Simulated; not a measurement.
# Si7Ge: Mo on a Ge site

What does Mo on a Ge site do to the electrons of Si7Ge (P-43m host)? The defect is relaxed in a supercell and its densities are compared with the perfect crystal's.

Computed with an electronic-structure code (DFT PBE, scalar-relativistic, plane waves, PAW, unless a step's input says otherwise).

## (1) The system as given

Symmetry: P-43m, No. 215, cubic system. The conventional cell has a = 5.465 Å, b = 5.465 Å, c = 5.465 Å, α = 90.00°, β = 90.00°, γ = 90.00°. Si (site symmetry 3m) is surrounded by 3 Si at 2.36 Å and 1 Ge at 2.39 Å. Si (site symmetry -42m) has 4 Si at 2.36 Å in its first shell of neighbours. Around Ge (site symmetry -43m) lie 4 Si at 2.39 Å.

As a file:

```cif
data_structure
_symmetry_space_group_name_H-M 'P 1'
_symmetry_Int_Tables_number 1
_cell_length_a 10.9308
_cell_length_b 10.9308
_cell_length_c 10.9308
_cell_angle_alpha 90.000
_cell_angle_beta 90.000
_cell_angle_gamma 90.000
_cell_volume 1306.03
loop_
_atom_site_label
_atom_site_type_symbol
_atom_site_fract_x
_atom_site_fract_y
_atom_site_fract_z
_atom_site_occupancy
Si1 Si 0.12631 0.12631 0.12631 1
Si2 Si 0.12631 0.12631 0.62631 1
Si3 Si 0.12631 0.62631 0.12631 1
Si4 Si 0.12631 0.62631 0.62631 1
Si5 Si 0.62631 0.12631 0.12631 1
Si6 Si 0.62631 0.12631 0.62631 1
Si7 Si 0.62631 0.62631 0.12631 1
Si8 Si 0.62631 0.62631 0.62631 1
Si9 Si 0.00000 0.25000 0.25000 1
Si10 Si 0.00000 0.25000 0.75000 1
Si11 Si 0.00000 0.75000 0.25000 1
Si12 Si 0.00000 0.75000 0.75000 1
Si13 Si 0.50000 0.25000 0.25000 1
Si14 Si 0.50000 0.25000 0.75000 1
Si15 Si 0.50000 0.75000 0.25000 1
Si16 Si 0.50000 0.75000 0.75000 1
Si17 Si 0.25000 0.25000 0.00000 1
Si18 Si 0.25000 0.25000 0.50000 1
Si19 Si 0.25000 0.75000 0.00000 1
Si20 Si 0.25000 0.75000 0.50000 1
Si21 Si 0.75000 0.25000 0.00000 1
Si22 Si 0.75000 0.25000 0.50000 1
Si23 Si 0.75000 0.75000 0.00000 1
Si24 Si 0.75000 0.75000 0.50000 1
Si25 Si 0.25000 0.00000 0.25000 1
Si26 Si 0.25000 0.00000 0.75000 1
Si27 Si 0.25000 0.50000 0.25000 1
Si28 Si 0.25000 0.50000 0.75000 1
Si29 Si 0.75000 0.00000 0.25000 1
Si30 Si 0.75000 0.00000 0.75000 1
Si31 Si 0.75000 0.50000 0.25000 1
Si32 Si 0.75000 0.50000 0.75000 1
Si33 Si 0.37369 0.12631 0.37369 1
Si34 Si 0.37369 0.12631 0.87369 1
Si35 Si 0.37369 0.62631 0.37369 1
Si36 Si 0.37369 0.62631 0.87369 1
Si37 Si 0.87369 0.12631 0.37369 1
Si38 Si 0.87369 0.12631 0.87369 1
Si39 Si 0.87369 0.62631 0.37369 1
Si40 Si 0.87369 0.62631 0.87369 1
Si41 Si 0.37369 0.37369 0.12631 1
Si42 Si 0.37369 0.37369 0.62631 1
Si43 Si 0.37369 0.87369 0.12631 1
Si44 Si 0.37369 0.87369 0.62631 1
Si45 Si 0.87369 0.37369 0.12631 1
Si46 Si 0.87369 0.37369 0.62631 1
Si47 Si 0.87369 0.87369 0.12631 1
Si48 Si 0.87369 0.87369 0.62631 1
Si49 Si 0.12631 0.37369 0.37369 1
Si50 Si 0.12631 0.37369 0.87369 1
Si51 Si 0.12631 0.87369 0.37369 1
Si52 Si 0.12631 0.87369 0.87369 1
Si53 Si 0.62631 0.37369 0.37369 1
Si54 Si 0.62631 0.37369 0.87369 1
Si55 Si 0.62631 0.87369 0.37369 1
Si56 Si 0.62631 0.87369 0.87369 1
Ge1 Ge 0.00000 0.00000 0.00000 1
Ge2 Ge 0.00000 0.00000 0.50000 1
Ge3 Ge 0.00000 0.50000 0.00000 1
Ge4 Ge 0.00000 0.50000 0.50000 1
Ge5 Ge 0.50000 0.00000 0.00000 1
Ge6 Ge 0.50000 0.00000 0.50000 1
Ge7 Ge 0.50000 0.50000 0.00000 1
Ge8 Ge 0.50000 0.50000 0.50000 1
```

The runs take a perfect supercell of 64 atoms; the defect goes to fractional position (0.000, 0.000, 0.000).

## (2) The perfect supercell

File input.yaml:

```yaml
crystal:
  lattice:
    - [10.93079, 0.0, 0.0]
    - [0.0, 10.93079, 0.0]
    - [0.0, 0.0, 10.93079]
  atoms:
    - { symbol: Si, position: [0.126308, 0.126308, 0.126308] }
    - { symbol: Si, position: [0.126308, 0.126308, 0.626308] }
    - { symbol: Si, position: [0.126308, 0.626308, 0.126308] }
    - { symbol: Si, position: [0.126308, 0.626308, 0.626308] }
    - { symbol: Si, position: [0.626308, 0.126308, 0.126308] }
    - { symbol: Si, position: [0.626308, 0.126308, 0.626308] }
    - { symbol: Si, position: [0.626308, 0.626308, 0.126308] }
    - { symbol: Si, position: [0.626308, 0.626308, 0.626308] }
    - { symbol: Si, position: [0.0, 0.25, 0.25] }
    - { symbol: Si, position: [0.0, 0.25, 0.75] }
    - { symbol: Si, position: [0.0, 0.75, 0.25] }
    - { symbol: Si, position: [0.0, 0.75, 0.75] }
    - { symbol: Si, position: [0.5, 0.25, 0.25] }
    - { symbol: Si, position: [0.5, 0.25, 0.75] }
    - { symbol: Si, position: [0.5, 0.75, 0.25] }
    - { symbol: Si, position: [0.5, 0.75, 0.75] }
    - { symbol: Si, position: [0.25, 0.25, 0.0] }
    - { symbol: Si, position: [0.25, 0.25, 0.5] }
    - { symbol: Si, position: [0.25, 0.75, 0.0] }
    - { symbol: Si, position: [0.25, 0.75, 0.5] }
    - { symbol: Si, position: [0.75, 0.25, 0.0] }
    - { symbol: Si, position: [0.75, 0.25, 0.5] }
    - { symbol: Si, position: [0.75, 0.75, 0.0] }
    - { symbol: Si, position: [0.75, 0.75, 0.5] }
    - { symbol: Si, position: [0.25, 0.0, 0.25] }
    - { symbol: Si, position: [0.25, 0.0, 0.75] }
    - { symbol: Si, position: [0.25, 0.5, 0.25] }
    - { symbol: Si, position: [0.25, 0.5, 0.75] }
    - { symbol: Si, position: [0.75, 0.0, 0.25] }
    - { symbol: Si, position: [0.75, 0.0, 0.75] }
    - { symbol: Si, position: [0.75, 0.5, 0.25] }
    - { symbol: Si, position: [0.75, 0.5, 0.75] }
    - { symbol: Si, position: [0.373692, 0.126308, 0.373692] }
    - { symbol: Si, position: [0.373692, 0.126308, 0.873692] }
    - { symbol: Si, position: [0.373692, 0.626308, 0.373692] }
    - { symbol: Si, position: [0.373692, 0.626308, 0.873692] }
    - { symbol: Si, position: [0.873692, 0.126308, 0.373692] }
    - { symbol: Si, position: [0.873692, 0.126308, 0.873692] }
    - { symbol: Si, position: [0.873692, 0.626308, 0.373692] }
    - { symbol: Si, position: [0.873692, 0.626308, 0.873692] }
    - { symbol: Si, position: [0.373692, 0.373692, 0.126308] }
    - { symbol: Si, position: [0.373692, 0.373692, 0.626308] }
    - { symbol: Si, position: [0.373692, 0.873692, 0.126308] }
    - { symbol: Si, position: [0.373692, 0.873692, 0.626308] }
    - { symbol: Si, position: [0.873692, 0.373692, 0.126308] }
    - { symbol: Si, position: [0.873692, 0.373692, 0.626308] }
    - { symbol: Si, position: [0.873692, 0.873692, 0.126308] }
    - { symbol: Si, position: [0.873692, 0.873692, 0.626308] }
    - { symbol: Si, position: [0.126308, 0.373692, 0.373692] }
    - { symbol: Si, position: [0.126308, 0.373692, 0.873692] }
    - { symbol: Si, position: [0.126308, 0.873692, 0.373692] }
    - { symbol: Si, position: [0.126308, 0.873692, 0.873692] }
    - { symbol: Si, position: [0.626308, 0.373692, 0.373692] }
    - { symbol: Si, position: [0.626308, 0.373692, 0.873692] }
    - { symbol: Si, position: [0.626308, 0.873692, 0.373692] }
    - { symbol: Si, position: [0.626308, 0.873692, 0.873692] }
    - { symbol: Ge, position: [0.0, 0.0, 0.0] }
    - { symbol: Ge, position: [0.0, 0.0, 0.5] }
    - { symbol: Ge, position: [0.0, 0.5, 0.0] }
    - { symbol: Ge, position: [0.0, 0.5, 0.5] }
    - { symbol: Ge, position: [0.5, 0.0, 0.0] }
    - { symbol: Ge, position: [0.5, 0.0, 0.5] }
    - { symbol: Ge, position: [0.5, 0.5, 0.0] }
    - { symbol: Ge, position: [0.5, 0.5, 0.5] }
basis:
  ecutwfc: 420
  fft_grid_basis: typed
kpoints:
  mp_grid: { grid: [1, 1, 1] }
hamiltonian:
  xc: pbe
  pseudopotentials: { kind: paw }
scf:
  occupations: { method: gaussian, width: 0.05 }
output:
  forces: true
  stress: false
  eigenvalues: true
  bader: false
  write_density: true
  volumetric_format: npy
```

The run is started by

```console
dft run input.yaml --threads 8 --pin off --max-ram 16384MiB --backend cpu --events-out ev --progress --plain --runs-dir out
```

Standard output, shortened:

```text
Warning: RAYON_NUM_THREADS=8 ignored (pool sized by the plan → 8); use --threads N
[...]
Pseudopotentials: kind: paw
Pseudopotential: Si, paw, valence charge 4, recommended cutoff 420 eV (normal), Si.paw
Pseudopotential: Ge, paw, valence charge 14, recommended cutoff 420 eV (normal), Ge.paw
Functional definition: PBE
[...]
Crystal: 64 atoms, lattice volume = 1306.035 Å³
Basis set: ecut = 420 eV, 25533 PW (Γ), exchange–correlation on 150×150×150 points (8 copies of the dense FFT grid, shifted against one another)
Bands: 232, of which v1, the nominal top of the filled ones, is band 168 counted from 1 (167 counted from 0)
Symmetry: 192 space group operations
[...]
SCF iter   8: F=-69957.645188 eV  HF=-69957.645188 eV  |F-HF|=1.22e-8  |Δ(HF+E_count)|=   4.06e-7  Δρ=1.01e-6  dr2=1.03e-8  ethr=2.98e-11  ⟨swp⟩=8.0  Hψ=910  notcnv=0
[...]
SCF converged after 8 iterations
Free energy (F): -69957.645188 eV
[...]
E sigma→0 (E₀):  -69957.645188 eV
Entropy (-TS):   -0.000000 eV (-0.000 meV/atom)
Fermi energy:    6.759954 eV
[...]
--- Forces (eV/Å), atoms counted from 1 ---
  atom   1  Si     0.03369744     0.03369744     0.03369744
  atom   2  Si     0.03369744     0.03369744     0.03369744
  atom   3  Si     0.03369744     0.03369744     0.03369744
  atom   4  Si     0.03369744     0.03369744     0.03369744
  atom   5  Si     0.03369744     0.03369744     0.03369744
  atom   6  Si     0.03369744     0.03369744     0.03369744
  atom   7  Si     0.03369744     0.03369744     0.03369744
  atom   8  Si     0.03369744     0.03369744     0.03369744
[...]
--- Band table (eV) ---
[...]
```

It took 1.5 s on 8 threads of AMD EPYC 9R45 (Zen 5), shared host; peak memory 1.3 GiB.

## (3) Relaxing the defect cell

Atoms within 3.2 Å of the site are nudged at random by about 0.03 Å, and the nearest get small starting moments, so that symmetry and spin can break.

input.yaml, as its differences from that of step 2:

```diff
@@ -6,3 +6,3 @@
   atoms:
-    - { symbol: Si, position: [0.126308, 0.126308, 0.126308] }
+    - { symbol: Si, position: [0.1255954271, 0.1260114756, 0.1286325795], spin: 0.5 }
     - { symbol: Si, position: [0.126308, 0.126308, 0.626308] }
@@ -43,3 +43,3 @@
     - { symbol: Si, position: [0.873692, 0.126308, 0.373692] }
-    - { symbol: Si, position: [0.873692, 0.126308, 0.873692] }
+    - { symbol: Si, position: [0.8727421613, 0.1287552998, 0.878692925], spin: 0.5 }
     - { symbol: Si, position: [0.873692, 0.626308, 0.373692] }
@@ -52,3 +52,3 @@
     - { symbol: Si, position: [0.873692, 0.373692, 0.626308] }
-    - { symbol: Si, position: [0.873692, 0.873692, 0.126308] }
+    - { symbol: Si, position: [0.869363203, 0.8712797168, 0.127003686], spin: 0.5 }
     - { symbol: Si, position: [0.873692, 0.873692, 0.626308] }
@@ -57,3 +57,3 @@
     - { symbol: Si, position: [0.126308, 0.873692, 0.373692] }
-    - { symbol: Si, position: [0.126308, 0.873692, 0.873692] }
+    - { symbol: Si, position: [0.125850751, 0.8729580554, 0.8711928778], spin: 0.5 }
     - { symbol: Si, position: [0.626308, 0.373692, 0.373692] }
@@ -62,3 +62,3 @@
     - { symbol: Si, position: [0.626308, 0.873692, 0.873692] }
-    - { symbol: Ge, position: [0.0, 0.0, 0.0] }
+    - { symbol: Mo, position: [9.84161e-05, 0.0036097873, 0.003245059], spin: 0.5 }
     - { symbol: Ge, position: [0.0, 0.0, 0.5] }
@@ -70,2 +70,4 @@
     - { symbol: Ge, position: [0.5, 0.5, 0.5] }
+magnetization:
+  spin_polarized: true
 basis:
@@ -83,5 +85,10 @@
   stress: false
-  eigenvalues: true
+  eigenvalues: false
   bader: false
-  write_density: true
+  write_density: false
   volumetric_format: npy
+  populations: true
+relax:
+  adjacent_minimum: "off"
+  max_steps: 30
+  f_tol: 0.05
```

The run is started by

```console
dft run input.yaml --threads 8 --pin off --max-ram 16384MiB --backend cpu --events-out ev --progress --plain --runs-dir out
```

Standard output, shortened:

```text
settings of this run that can trade accuracy for cost: output.eigenvalues: false. Do not mix this run's numbers with those of runs without the same settings; the input reference describes each key
Warning: RAYON_NUM_THREADS=8 ignored (pool sized by the plan → 8); use --threads N
[...]
Pseudopotentials: kind: paw
Pseudopotential: Si, paw, valence charge 4, recommended cutoff 420 eV (normal), Si.paw
[...]
    55     Si      3.9398     0.0057
    56     Mo     13.8253     1.6973
    57     Ge     14.0521    -0.0011
    58     Ge     14.0521    -0.0011
    59     Ge     14.0500    -0.0037
    60     Ge     14.0521    -0.0011
    61     Ge     14.0500    -0.0037
    62     Ge     14.0499    -0.0037
    63     Ge     14.0546    -0.0012
  spilling = 0.006710 (of n_electrons = 336.000000)
settings of this run that can trade accuracy for cost: output.eigenvalues: false. Do not mix this run's numbers with those of runs without the same settings; the input reference describes each key
```

It took 8.7 s on 8 threads of AMD EPYC 9R45 (Zen 5), shared host; peak memory 2.1 GiB.

```csv
step,energy from step 1 (eV),largest force component (eV/Å)
1,0.000,0.927
2,-0.104,0.188
3,-0.109,0.023
```

[end of part 1 of 4]
